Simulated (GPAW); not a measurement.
The system is MnS.

```xyz
2
Lattice="0.0000 2.6045 2.6045 2.6045 0.0000 2.6045 2.6045 2.6045 0.0000" Properties=species:S:1:pos:R:3 pbc="T T T"
Mn    0.0000    0.0000    0.0000
S     2.6045    2.6045    2.6045
```

| Quantity | Value |
| --- | --- |
| Program | GPAW 26.7.0 |
| Task | relaxation of cell and atoms |
| Functional | PBEsol |
| Dispersion | D3(BJ)+ATM |
| Potentials or basis | PAW data sets generated in the run's folder for this functional |
| Cutoff | 600 eV |
| Basis | pw |
| k mesh | 9 × 9 × 9 |
| Occupations | fermi-dirac, width 0.05 eV |
| Spin | collinear spin, ferromagnetic start |
| Starting moments | [4.0, 0.0] μB |

At the start: pressure -10.0 GPa; volume 17.67 Å³/atom.

Task: How do energy, volume and symmetry change on relaxing?

Result: Over 5 steps the energy falls by 9.1 meV/atom and the volume is 14.55 Å³/atom (-17.6 %); space group Fm-3m (No. 225, to 0.05 Å); moment 3.93 μB per cell.

Step by step:
| step | energy change (eV) | largest force (eV/Å) | pressure (GPa) | volume (Å³) |
| --- | --- | --- | --- | --- |
| 1 | 0.0000 | 0.0000 | -10.03 | 35.33 |
| 2 | -0.0487 | 0.0000 | -9.16 | 34.51 |
| 3 | -0.0105 | 0.0000 | 2.78 | 28.36 |
| 4 | -0.0169 | 0.0000 | -1.39 | 29.49 |
| 5 | -0.0182 | 0.0000 | 0.05 | 29.10 |

Final structure:
```yaml
crystal:
  lattice:
    - [0.00000, 2.44137, 2.44137]
    - [2.44137, 0.00000, 2.44137]
    - [2.44137, 2.44137, 0.00000]
  atoms:
    - { symbol: Mn, position: [0.00000, 0.00000, 0.00000] }
    - { symbol: S, position: [0.50000, 0.50000, 0.50000] }
```

Caveat: each step starts from the last one's moments, so a moment once lost doesn't come back; the real-space grid changes only in steps as the cell moves; the volume moved by over 15 % at a fixed basis, so the end points are rough; a cell with one magnetic atom can't hold antiferromagnetic order, which such compounds often take; pairwise dispersion overbinds metals, which lowers pressure and volume.

The GPAW run behind this (2 atoms in its input) took 2.1 min on one thread of Arm Neoverse V2. The host was shared with other jobs.
